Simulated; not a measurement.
**AlGaHO (quartet): correlated methods under varied settings at a displaced geometry (v1)**

What do other methods and options give for AlGaHO (quartet) at this geometry, and how long do they take?

The runs use an electronic-structure code, Gaussian basis; the settings change from run to run.

26 further runs of the same task are left out: 5 for a known fault of the program, 13 that didn't finish, 8 set aside as unsound or not needed. Runs told in other sessions of the task aren't counted.

## (1) What is computed

The geometry is a PBE0/def2-TZVP stationary point (not a proven minimum) with its atoms shifted at random (size 0.040 Å). No spin-orbit coupling is included. The filled d shell of Ga may be among the frozen orbitals whatever the setting's name suggests.

4 atoms, charge 0, spin multiplicity 4.

Atoms are counted from 1 here; the program's logs count them from 0.

Bond lengths: Al1–Ga2 2.401 Å, Al1–H4 1.560 Å, Ga2–O3 1.866 Å. Angles: Ga2–Al1–H4 122.8°, Al1–Ga2–O3 164.8°.

## (2) CCSD on ROHF/cc-pVDZ

Contents of in.yaml:

```yaml
crystal:
  periodic: [false, false, false]
  atoms:
    - {symbol: Al, position_ang: [-0.005627, -0.201089, 2.047140]}
    - {symbol: Ga, position_ang: [-0.006460, 0.099658, -0.335320]}
    - {symbol: O, position_ang: [0.041504, -0.157705, -2.183221]}
    - {symbol: H, position_ang: [-0.061273, 0.992547, 3.050525]}
basis:
  gaussian: {orbitals: cc-pVDZ}
magnetization: {spin_polarized: false, initial_magnetization: 3}
correlation: {method: ccsd, electrons: outside_noble_gas}
```

Run with:

```console
dft run in.yaml --threads 1 --pin off --events-out ev --progress --plain --max-ram 2393MiB
```

The program printed, cut to the lines that bear on the results:

```text
Functional definition: HF
  name "HF"
  cite "Fock, Z. Phys. 61, 126 (1930) doi:10.1007/BF01340294"
  parent pbe
[...]
675 factors; integrals over basis functions are off by at most 1.1e-3 eV
[...]
mean field -60966.98760125 eV, -2240.4954694375 hartree, gradient 2.2e-6 eV, S^2 3.750000; 20 other end points of the search recorded, 0 dependent functions left out
[...]
determinant -60966.98760125 eV, -2240.4954694375 hartree, with singles and doubles -60974.40554253 eV, -2240.7680737515 hartree
determinant -60966.91738551 eV, -2240.4928890568 hartree, with singles and doubles -60974.33638518 eV, -2240.7655322656 hartree
determinant -60965.70310572 eV, -2240.4482650975 hartree, with singles and doubles -60972.92702438 eV, -2240.7137392116 hartree
determinant -60965.59482912 eV, -2240.4442860058 hartree, with singles and doubles -60973.24316003 eV, -2240.7253569825 hartree
determinant -60965.50382257 eV, -2240.4409415769 hartree, with singles and doubles -60972.69283020 eV, -2240.7051327342 hartree
determinant -60964.40701617 eV, -2240.4006346850 hartree, with singles and doubles -60972.03239900 eV, -2240.6808623355 hartree
determinant -60964.04528300 eV, -2240.3873412361 hartree, with singles and doubles -60971.39599717 eV, -2240.6574749994 hartree
determinant -60963.81690707 eV, -2240.3789485755 hartree, with singles and doubles -60971.52704658 eV, -2240.6622909765 hartree
determinant -60963.67834583 eV, -2240.3738565441 hartree, with singles and doubles -60971.37763640 eV, -2240.6568002536 hartree
determinant -60963.64455833 eV, -2240.3726148762 hartree, with singles and doubles -60971.37890830 eV, -2240.6568469951 hartree
determinant -60963.53461673 eV, -2240.3685745969 hartree, with singles and doubles -60971.25176152 eV, -2240.6521744370 hartree
determinant -60966.98760125 eV, -2240.4954694375 hartree, with singles and doubles -60974.40821005 eV, -2240.7681717810 hartree
determinant -60966.91738551 eV, -2240.4928890568 hartree, with singles and doubles -60974.33935693 eV, -2240.7656414757 hartree
20 core orbitals not correlated, not the lowest: weight in the atoms' cores, before any rotation towards them, 0.743 or more for the frozen orbitals, at most 0.255 for the correlated occupied ones
reference -60966.98760125 eV, -2240.4954694375 hartree; 8, 5 occupied and 36, 39 virtual orbitals, 675 factors
second order -6.37998656 eV of doubles, -0.10980582 eV of singles
cycle   1  -7.42060668 eV  change    2.1e-6 eV  update   6.8e-6
Total energy: -60974.40820793 eV, -2240.7681717032 hartree
```

It took 43 s on 1 thread of Arm Neoverse V2, shared host.

From the report: correlation -7.4206 eV; T1 0.031; largest double amplitude 0.06.

## (3) BCCD(T) on UHF/cc-pVDZ

Edit in.yaml of step 2 so:

```diff
@@ -9,3 +9,3 @@
   gaussian: {orbitals: cc-pVDZ}
-magnetization: {spin_polarized: false, initial_magnetization: 3}
-correlation: {method: ccsd, electrons: outside_noble_gas}
+magnetization: {spin_polarized: true, initial_magnetization: 3}
+correlation: {method: bccd_t, electrons: outside_noble_gas}
```

The command is unchanged.

The program printed, cut to the lines that bear on the results:

```text
Functional definition: HF
  name "HF"
  cite "Fock, Z. Phys. 61, 126 (1930) doi:10.1007/BF01340294"
  parent pbe
[...]
675 factors; integrals over basis functions are off by at most 1.1e-3 eV
[...]
mean field -60967.18989040 eV, -2240.5029034265 hartree, gradient 1.7e-6 eV, S^2 3.788361; 19 other end points of the search recorded, 0 dependent functions left out
determinant -60967.18989040 eV, -2240.5029034265 hartree, with singles and doubles -60974.41106833 eV, -2240.7682768208 hartree
determinant -60967.12582394 eV, -2240.5005490278 hartree, with singles and doubles -60974.34344474 eV, -2240.7657916999 hartree
determinant -60965.91542672 eV, -2240.4560677502 hartree, with singles and doubles -60972.94168956 eV, -2240.7142781472 hartree
determinant -60965.78447962 eV, -2240.4512555333 hartree, with singles and doubles -60973.25265558 eV, -2240.7257059377 hartree
[...]
determinant -60963.86321188 eV, -2240.3806502458 hartree, with singles and doubles -60971.36942818 eV, -2240.6564986071 hartree
determinant -60967.18989040 eV, -2240.5029034265 hartree, with singles and doubles -60974.41401726 eV, -2240.7683851921 hartree
determinant -60967.12582394 eV, -2240.5005490278 hartree, with singles and doubles -60974.34582907 eV, -2240.7658793225 hartree
20 core orbitals not correlated, not the lowest: weight in the atoms' cores, before any rotation towards them, 0.796 or more for the frozen orbitals, at most 0.202 for the correlated occupied ones
reference -60967.18989040 eV, -2240.5029034265 hartree; 8, 5 occupied and 36, 39 virtual orbitals, 675 factors
second order -6.28125797 eV of doubles, -0.00000000 eV of singles
cycle   1  -7.19810825 eV  change    2.6e-2 eV  update   1.3e-2
[...]
cycle  12  -7.19804810 eV  change   -8.1e-7 eV  update   1.6e-5
perturbative correction -0.23651157 eV, -0.0086916399 hartree
Total energy: -60974.62445007 eV, -2240.7761184551 hartree
```

Run time: 43 s. Hardware: 1 thread of Arm Neoverse V2, shared host.

From the report: ⟨S²⟩ of the determinant 3.788 (pure quartet: 3.75); correlation -7.4346 eV; largest double amplitude 0.06.

## (4) BCCD(T) on UHF/cc-pVDZ

Edit in.yaml of step 3 so:

```diff
@@ -10,2 +10,5 @@
 magnetization: {spin_polarized: true, initial_magnetization: 3}
+hamiltonian: {pseudopotentials: {relativity: scalar}}
 correlation: {method: bccd_t, electrons: outside_noble_gas}
+scf: {omitted_lower_state_checks: [cluster_reference]}
+output: {forces: true}
```

Same command.

The program printed, cut to the lines that bear on the results:

```text
Functional definition: HF
  name "HF"
  cite "Fock, Z. Phys. 61, 126 (1930) doi:10.1007/BF01340294"
  parent pbe
[...]
673 factors; integrals over basis functions are off by at most 1.1e-3 eV
[...]
mean field -61388.43348618 eV, -2255.9833200424 hartree, gradient 2.4e-6 eV, S^2 3.787808; 12 other end points of the search recorded, 0 dependent functions left out
20 core orbitals not correlated, not the lowest: weight in the atoms' cores, before any rotation towards them, 0.817 or more for the frozen orbitals, at most 0.181 for the correlated occupied ones
reference -61388.43348618 eV, -2255.9833200424 hartree; 8, 5 occupied and 36, 39 virtual orbitals, 673 factors
second order -6.28983088 eV of doubles, -0.00000000 eV of singles
cycle   1  -6.86621705 eV  change   -5.8e-1 eV  update   9.5e-2
[...]
cycle  15  -7.20522767 eV  change    7.8e-9 eV  update   2.0e-8
perturbative correction -0.23875094 eV, -0.0087739353 hartree
[...]
Total energy: -61395.87746479 eV, -2256.2568812107 hartree
Relativity: scalar
Atom 0 at    -0.005627    -0.201089     2.047140 Å, force     0.016494    -0.412681    -0.012983 eV/Å
Atom 1 at    -0.006460     0.099658    -0.335320 Å, force     0.009469     0.047002    -0.352350 eV/Å
Atom 2 at     0.041504    -0.157705    -2.183221 Å, force    -0.007092     0.003909     0.083135 eV/Å
Atom 3 at    -0.061273     0.992547     3.050525 Å, force    -0.018871     0.361770     0.282198 eV/Å
Dipole moment:    -0.004687    -0.014519     0.130463 e Å
Checks for a lower state left out: cluster_reference
```

It took 33 s on 1 thread of Arm Neoverse V2, shared host; peak memory 0.33 GiB.

From the report: ⟨S²⟩ of the determinant 3.788 (pure quartet: 3.75); correlation -7.4440 eV; largest double amplitude 0.06.

## (5) The runs in one table

Where basis and cores are those of an earlier UCCSDT(Q)/cc-pVDZ run (-60974.6956 eV), and the records show the same count of frozen orbitals and kind of state, the miss against it is given; a blank cell means that this couldn't be shown.

| level | correlated | functions | energy (eV) | from UCCSDT(Q) (meV) | time |
| --- | --- | --- | --- | --- | --- |
| CCSD on ROHF/cc-pVDZ | outside noble gas | 64 | -60974.4082 | 287.4 | 43 s |
| BCCD(T) on UHF/cc-pVDZ | outside noble gas | 64 | -60974.6245 | 71.1 | 43 s |
| BCCD(T) on UHF/cc-pVDZ (relativity set) | outside noble gas | 64 | -61395.8775 |  | 33 s |

## (6) Summary of results

| quantity | value |
| --- | --- |
| runs | 3 |
| quickest | BCCD(T) on UHF/cc-pVDZ (relativity set), 33 s |
| slowest | BCCD(T) on UHF/cc-pVDZ, 43 s |

In words: Total energies in different bases, with other cores or another treatment of relativity can't be set against each other. «valence» and «outside noble gas» are the program's key words; the logs give how many orbitals each freezes, and for Ga to Kr the 3d shell needn't follow the word's plain sense. The times lie within a factor of two. Among the correlated runs with a miss given, it spans +71 to +287 meV.
